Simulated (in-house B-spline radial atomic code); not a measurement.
# Po²¹⁺: binding energies from hole states

How much more does a second hole in Po²¹⁺ cost because of the first?

Program: in-house B-spline radial atomic code version 1. Level of theory: Dirac-Hartree-Fock, average of configuration, Fermi nucleus, basis-set limit. These are calculated values, not measurements, unless marked.

## Step 1: Starting point

```
element       : polonium (Z = 84)
charge        : +21
electrons     : 63
configuration : [Kr] 4d10 4f14 5s2 5p1
Hamiltonian   : Dirac-Coulomb
nucleus       : Fermi, rms radius 5.563 fm
```

The outer shells:

[Kr] 4d10 4f14 5s2 5p1
```
[Kr] core
4d [↑↓][↑↓][↑↓][↑↓][↑↓]
4f [↑↓][↑↓][↑↓][↑↓][↑↓][↑↓][↑↓]
5s [↑↓]
5p [↑ ][  ][  ]
```

The boxes draw the filling by Hund's rule, which heavy ions in jj coupling don't follow; these runs average over all states of the configuration.

Settings of the run:

```ini
Z = 84
electrons = 63.0
configuration = [Kr] 4d10 4f14 5s2 5p1
hamiltonian = dirac
method = hf
spin_polarised = False
nucleus = fermi
rms_radius = 5.5628
mass_number = 209
atomic_mass = 208.982430361
speed_of_light = 137.035999084
```

From the earlier run of the reference: total energy -22062.976305 hartree. Levels, eight at most:

| orbital | occupation | energy (eV) | <r> (bohr) |
| --- | --- | --- | --- |
| 4p3/2 | 4 | -1225.89 | 0.4012 |
| 4d3/2 | 4 | -1003.51 | 0.4019 |
| 4d5/2 | 6 | -976.48 | 0.4121 |
| 4f5/2 | 6 | -686.19 | 0.4088 |
| 4f7/2 | 8 | -679.81 | 0.4139 |
| 5s1/2 | 2 | -624.54 | 0.7479 |
| 5p1/2 | 0.333333 | -576.00 | 0.7725 |
| 5p3/2 | 0.666667 | -539.03 | 0.8248 |

Single holes known from earlier runs (ΔSCF): 1s 94169.4 eV, 2s 17534.6 eV, 3d5/2 3202.07 eV, 4p1/2 1362.32 eV, 4f5/2 681.26 eV, 4f7/2 675.06 eV, 5s 624.02 eV.

## Step 2: The 2s and 4f7/2 holes

In configurations, a minus sign after the shell means j = l − 1/2 and a plus sign j = l + 1/2; the count of electrons follows.

Settings: those of step 1 with these lines changed.

```diff
@@ -1,4 +1,4 @@
 Z = 84
-electrons = 63.0
-configuration = [Kr] 4d10 4f14 5s2 5p1
+electrons = 61.0
+configuration = 1s2 2s1 2p6 3s2 3p6 3d10 4s2 4p6 4d10 4f-6 4f+7 5s2 5p1
 hamiltonian = dirac
```

Results of the run (chosen fields of its result record, rounded):

```text
status: converged
scf [iteration, energy, orbital gradient]:
  - [1, -21200.8827684, 4.95]
  - [2, -21347.7892606, 2.68]
  - [3, -21387.7229511, 0.767]
  - [4, -21391.4102802, 0.22]
  - [5, -21391.6403233, 0.102]
  - [6, -21391.7101502, 0.00425]
  - [7, -21391.7102073, 0.000313]
  - [8, -21391.7102074, 2.66e-05]
  - [9, -21391.7102074, 7.73e-07]
energy [hartree]: {"total": -21391.7102074, "kinetic": 24973.882161, "nuclear": -52857.3569466, "coulomb": 6843.24399498, "exact_exchange": -351.47941688}
breit [hartree]: {"gaunt": 28.40028, "retardation": -3.029684, "frequency_dependence": -0.6570671}
qed [hartree]: {"self_energy": 21.77886, "uehling": -4.770918, "wichmann_kroll": 0.2273527}
total_with_corrections [hartree]: -21349.7284702
orbitals [hartree, bohr; first row names the columns]:
  - ["name", "occ", "eps", "<r>"]
  - ["1s1/2", 2.0, -3480.7846, 0.015538]
  - ["2s1/2", 1.0, -658.8412, 0.064594]
  - ["2p1/2", 2.0, -633.22044, 0.052735]
  - ["2p3/2", 4.0, -541.84009, 0.061814]
  - ["3s1/2", 2.0, -179.89684, 0.16644]
  - ["3p1/2", 2.0, -169.03944, 0.15708]
  - ["3p3/2", 4.0, -147.95059, 0.17333]
  - ["3d3/2", 4.0, -130.14979, 0.15002]
  - ["3d5/2", 6.0, -125.59773, 0.15492]
  - ["4s1/2", 2.0, -59.64674, 0.3631]
  - ["4p1/2", 2.0, -54.69525, 0.36285]
  - ["4p3/2", 4.0, -49.212523, 0.39381]
  - ["4d3/2", 4.0, -41.101378, 0.39155]
  - ["4d5/2", 6.0, -39.955554, 0.40156]
  - ["4f5/2", 6.0, -29.215647, 0.39203]
  - ["4f7/2", 7.0, -28.92346, 0.39703]
  - ["5s1/2", 2.0, -25.750673, 0.72488]
  - ["5p1/2", 0.33333, -23.939624, 0.74467]
  - ["5p3/2", 0.66667, -22.441896, 0.79388]
sum_r [bohr^k]: {"-1": 629.3209, "1": 17.67977, "2": 7.882642}
energy_minus_base [hartree]: 671.266098
energy_minus_base_with_corrections [hartree]: 668.670919
```

Wall time 0.78 s (1 thread, shared host).

energy_minus_base is the energy less that of the reference run.

## Step 3: The 3d5/2 and 5s holes

Settings: those of step 2 with these lines changed.

```diff
@@ -2,3 +2,3 @@
 electrons = 61.0
-configuration = 1s2 2s1 2p6 3s2 3p6 3d10 4s2 4p6 4d10 4f-6 4f+7 5s2 5p1
+configuration = 1s2 2s2 2p6 3s2 3p6 3d-4 3d+5 4s2 4p6 4d10 4f14 5s1 5p1
 hamiltonian = dirac
```

Main fields:

```text
status: converged
scf [iteration, energy, orbital gradient]:
  - [1, -21731.8628624, 5.06]
  - [2, -21874.8351695, 2.93]
  - [3, -21916.9582976, 0.826]
  - [4, -21920.6816804, 0.203]
  - [5, -21920.8904963, 0.11]
  - [6, -21920.9612076, 0.00522]
  - [7, -21920.9613151, 0.000267]
  - [8, -21920.9613154, 9.79e-06]
  - [9, -21920.9613154, 7.06e-07]
energy [hartree]: {"total": -21920.9613154, "kinetic": 25758.5779709, "nuclear": -54281.7074306, "coulomb": 6970.55593902, "exact_exchange": -368.387794772}
breit [hartree]: {"gaunt": 29.85275, "retardation": -3.148011, "frequency_dependence": -0.6330398}
qed [hartree]: {"self_energy": 23.11317, "uehling": -5.064788, "wichmann_kroll": 0.2408222}
total_with_corrections [hartree]: -21876.5658971
orbitals [hartree, bohr; first row names the columns]:
  - ["name", "occ", "eps", "<r>"]
  - ["1s1/2", 2.0, -3470.3481, 0.015538]
  - ["2s1/2", 2.0, -652.47132, 0.064599]
  - ["2p1/2", 2.0, -627.25228, 0.052952]
  - ["2p3/2", 4.0, -536.59463, 0.062045]
  - ["3s1/2", 2.0, -178.26527, 0.16718]
  - ["3p1/2", 2.0, -167.07542, 0.15792]
  - ["3p3/2", 4.0, -146.06943, 0.1743]
  - ["3d3/2", 4.0, -128.2722, 0.15111]
  - ["3d5/2", 5.0, -123.83865, 0.15695]
  - ["4s1/2", 2.0, -58.919166, 0.36541]
  - ["4p1/2", 2.0, -53.905836, 0.36523]
  - ["4p3/2", 4.0, -48.528256, 0.39643]
  - ["4d3/2", 4.0, -40.404313, 0.39504]
  - ["4d5/2", 6.0, -39.336221, 0.40442]
  - ["4f5/2", 6.0, -28.707623, 0.3959]
  - ["4f7/2", 8.0, -28.403255, 0.40163]
  - ["5s1/2", 1.0, -25.54811, 0.72966]
  - ["5p1/2", 0.33333, -23.583491, 0.75217]
  - ["5p3/2", 0.66667, -22.127249, 0.80228]
sum_r [bohr^k]: {"-1": 646.2818, "1": 17.40832, "2": 7.595491}
energy_minus_base [hartree]: 142.01499
energy_minus_base_with_corrections [hartree]: 141.833492
```

It took 0.78 s on 1 thread, shared host.

## Step 4: The 1s and 4p1/2 holes

Settings: those of step 3 with these lines changed.

```diff
@@ -2,3 +2,3 @@
 electrons = 61.0
-configuration = 1s2 2s2 2p6 3s2 3p6 3d-4 3d+5 4s2 4p6 4d10 4f14 5s1 5p1
+configuration = 1s1 2s2 2p6 3s2 3p6 3d10 4s2 4p-1 4p+4 4d10 4f14 5s2 5p1
 hamiltonian = dirac
```

Main fields:

```text
status: converged
scf [iteration, energy, orbital gradient]:
  - [1, -18347.74111, 5.02]
  - [2, -18501.0834463, 2.81]
  - [3, -18545.1287736, 0.771]
  - [4, -18549.1278175, 0.223]
  - [5, -18549.3663156, 0.102]
  - [6, -18549.4422381, 0.0037]
  - [7, -18549.4423124, 0.000331]
  - [8, -18549.4423126, 2.34e-05]
  - [9, -18549.4423126, 8.67e-07]
  - [10, -18549.4423126, 2.72e-08]
energy [hartree]: {"total": -18549.4423126, "kinetic": 21449.1600973, "nuclear": -46386.3002395, "coulomb": 6697.20398651, "exact_exchange": -309.506156914}
breit [hartree]: {"gaunt": 15.73527, "retardation": -2.108764, "frequency_dependence": -0.3504707}
qed [hartree]: {"self_energy": 14.36004, "uehling": -3.037457, "wichmann_kroll": 0.1443405}
total_with_corrections [hartree]: -18524.6685268
orbitals [hartree, bohr; first row names the columns]:
  - ["name", "occ", "eps", "<r>"]
  - ["1s1/2", 1.0, -3522.0107, 0.015507]
  - ["2s1/2", 2.0, -663.6755, 0.064011]
  - ["2p1/2", 2.0, -642.39577, 0.052216]
  - ["2p3/2", 4.0, -548.11102, 0.061354]
  - ["3s1/2", 2.0, -181.16248, 0.16576]
  - ["3p1/2", 2.0, -170.44254, 0.15624]
  - ["3p3/2", 4.0, -148.966, 0.17252]
  - ["3d3/2", 4.0, -130.5017, 0.14952]
  - ["3d5/2", 6.0, -125.94965, 0.15456]
  - ["4s1/2", 2.0, -59.791192, 0.36185]
  - ["4p1/2", 1.0, -55.149224, 0.36038]
  - ["4p3/2", 4.0, -49.453215, 0.39233]
  - ["4d3/2", 4.0, -41.004343, 0.39123]
  - ["4d5/2", 6.0, -40.112666, 0.40068]
  - ["4f5/2", 6.0, -29.145312, 0.39248]
  - ["4f7/2", 8.0, -28.946425, 0.39711]
  - ["5s1/2", 2.0, -25.83749, 0.72248]
  - ["5p1/2", 0.33333, -24.005748, 0.74316]
  - ["5p3/2", 0.66667, -22.515677, 0.7912]
sum_r [bohr^k]: {"-1": 552.2605, "1": 17.72711, "2": 7.892943}
energy_minus_base [hartree]: 3513.53399
energy_minus_base_with_corrections [hartree]: 3493.73086
```

Wall time 0.83 s (1 thread, shared host).

## Step 5: The 4p1/2 and 4f5/2 holes

Settings: those of step 4 with these lines changed.

```diff
@@ -2,3 +2,3 @@
 electrons = 61.0
-configuration = 1s1 2s2 2p6 3s2 3p6 3d10 4s2 4p-1 4p+4 4d10 4f14 5s2 5p1
+configuration = 1s2 2s2 2p6 3s2 3p6 3d10 4s2 4p-1 4p+4 4d10 4f-5 4f+8 5s2 5p1
 hamiltonian = dirac
```

Main fields:

```text
status: converged
scf [iteration, energy, orbital gradient]:
  - [1, -21814.1623381, 4.85]
  - [2, -21948.3586499, 2.49]
  - [3, -21982.5706075, 0.693]
  - [4, -21985.769009, 0.212]
  - [5, -21985.9791976, 0.0898]
  - [6, -21986.0391556, 0.00337]
  - [7, -21986.0391932, 0.000291]
  - [8, -21986.0391933, 2.66e-05]
  - [9, -21986.0391933, 7.49e-07]
energy [hartree]: {"total": -21986.0391933, "kinetic": 25808.8341855, "nuclear": -54421.1897014, "coulomb": 6996.22582427, "exact_exchange": -369.909501726}
breit [hartree]: {"gaunt": 29.91564, "retardation": -3.162529, "frequency_dependence": -0.6360682}
qed [hartree]: {"self_energy": 23.12654, "uehling": -5.066076, "wichmann_kroll": 0.2408499}
total_with_corrections [hartree]: -21941.5863955
orbitals [hartree, bohr; first row names the columns]:
  - ["name", "occ", "eps", "<r>"]
  - ["1s1/2", 2.0, -3468.6119, 0.015538]
  - ["2s1/2", 2.0, -650.67688, 0.06462]
  - ["2p1/2", 2.0, -625.27676, 0.052971]
  - ["2p3/2", 4.0, -534.86969, 0.062087]
  - ["3s1/2", 2.0, -177.63356, 0.16761]
  - ["3p1/2", 2.0, -166.12085, 0.15861]
  - ["3p3/2", 4.0, -145.61844, 0.17488]
  - ["3d3/2", 4.0, -127.19603, 0.15182]
  - ["3d5/2", 6.0, -122.96068, 0.15688]
  - ["4s1/2", 2.0, -58.982614, 0.36575]
  - ["4p1/2", 1.0, -54.15177, 0.36553]
  - ["4p3/2", 4.0, -48.741695, 0.39721]
  - ["4d3/2", 4.0, -40.325797, 0.3968]
  - ["4d5/2", 6.0, -39.597945, 0.40583]
  - ["4f5/2", 5.0, -28.901053, 0.3973]
  - ["4f7/2", 8.0, -28.754824, 0.40161]
  - ["5s1/2", 2.0, -25.630802, 0.72805]
  - ["5p1/2", 0.33333, -23.759688, 0.75079]
  - ["5p3/2", 0.66667, -22.323369, 0.798]
sum_r [bohr^k]: {"-1": 647.9423, "1": 17.56088, "2": 7.889545}
energy_minus_base [hartree]: 76.9371118
energy_minus_base_with_corrections [hartree]: 76.8129936
```

Run time: 0.77 s. Hardware: 1 thread, shared host.

## Step 6: The 1s and 1s holes

Settings: those of step 5 with these lines changed.

```diff
@@ -2,3 +2,3 @@
 electrons = 61.0
-configuration = 1s2 2s2 2p6 3s2 3p6 3d10 4s2 4p-1 4p+4 4d10 4f-5 4f+8 5s2 5p1
+configuration = 2s2 2p6 3s2 3p6 3d10 4s2 4p6 4d10 4f14 5s2 5p1
 hamiltonian = dirac
```

Main fields:

```text
status: converged
scf [iteration, energy, orbital gradient]:
  - [1, -14857.6650428, 5.13]
  - [2, -15029.3452578, 3.01]
  - [3, -15081.1543844, 0.836]
  - [4, -15085.8000517, 0.229]
  - [5, -15086.0615181, 0.115]
  - [6, -15086.1504399, 0.00436]
  - [7, -15086.1505285, 0.000353]
  - [8, -15086.1505288, 2.74e-05]
  - [9, -15086.1505288, 9.85e-07]
  - [10, -15086.1505288, 3.03e-08]
energy [hartree]: {"total": -15086.1505289, "kinetic": 17058.4053626, "nuclear": -38351.1491449, "coulomb": 6518.92093776, "exact_exchange": -312.327684337}
breit [hartree]: {"gaunt": 10.04129, "retardation": -0.9915698, "frequency_dependence": -0.04056692}
qed [hartree]: {"self_energy": 5.442558, "uehling": -0.9712013, "wichmann_kroll": 0.04616015}
total_with_corrections [hartree]: -15072.5964035
orbitals [hartree, bohr; first row names the columns]:
  - ["name", "occ", "eps", "<r>"]
  - ["2s1/2", 2.0, -676.35629, 0.063471]
  - ["2p1/2", 2.0, -659.36119, 0.051483]
  - ["2p3/2", 4.0, -561.06647, 0.060654]
  - ["3s1/2", 2.0, -184.59056, 0.16402]
  - ["3p1/2", 2.0, -174.75031, 0.15381]
  - ["3p3/2", 4.0, -152.21997, 0.17029]
  - ["3d3/2", 4.0, -133.66189, 0.14731]
  - ["3d5/2", 6.0, -128.82616, 0.15239]
  - ["4s1/2", 2.0, -60.737121, 0.35798]
  - ["4p1/2", 2.0, -55.965406, 0.3561]
  - ["4p3/2", 4.0, -50.163396, 0.38762]
  - ["4d3/2", 4.0, -41.720975, 0.38572]
  - ["4d5/2", 6.0, -40.583685, 0.39588]
  - ["4f5/2", 6.0, -29.36985, 0.38802]
  - ["4f7/2", 8.0, -29.092307, 0.39304]
  - ["5s1/2", 2.0, -26.034339, 0.71728]
  - ["5p1/2", 0.33333, -24.26711, 0.73461]
  - ["5p3/2", 0.66667, -22.69562, 0.78498]
sum_r [bohr^k]: {"-1": 456.575, "1": 17.86494, "2": 7.869596}
energy_minus_base [hartree]: 6976.82578
energy_minus_base_with_corrections [hartree]: 6945.80299
```

Wall time 0.77 s (1 thread, shared host).

## Step 7: Results

| two holes | ΔSCF (eV) | less the two single holes (eV) |
| --- | --- | --- |
| 2s and 4f7/2 | 18266.1 | 56.39 |
| 3d5/2 and 5s | 3864.42 | 38.34 |
| 1s and 4p1/2 | 95608.1 | 76.41 |
| 4p1/2 and 4f5/2 | 2093.57 | 49.99 |
| 1s and 1s | 189849.1 | 1510.28 |

**Reading.** Two holes cost more than the sum of each, because the second electron leaves a more charged ion. The excess runs from 38.3 eV (3d5/2 and 5s) to 1510.3 eV (1s and 1s); it tends to be largest where both holes are compact. Two partly filled shells share a symmetry and can mix in the average, which may lower the energy, in these hole states: 1s and 4p1/2; 4p1/2 and 4f5/2; 4p1/2. Values are for the free ion, measured from the vacuum level.
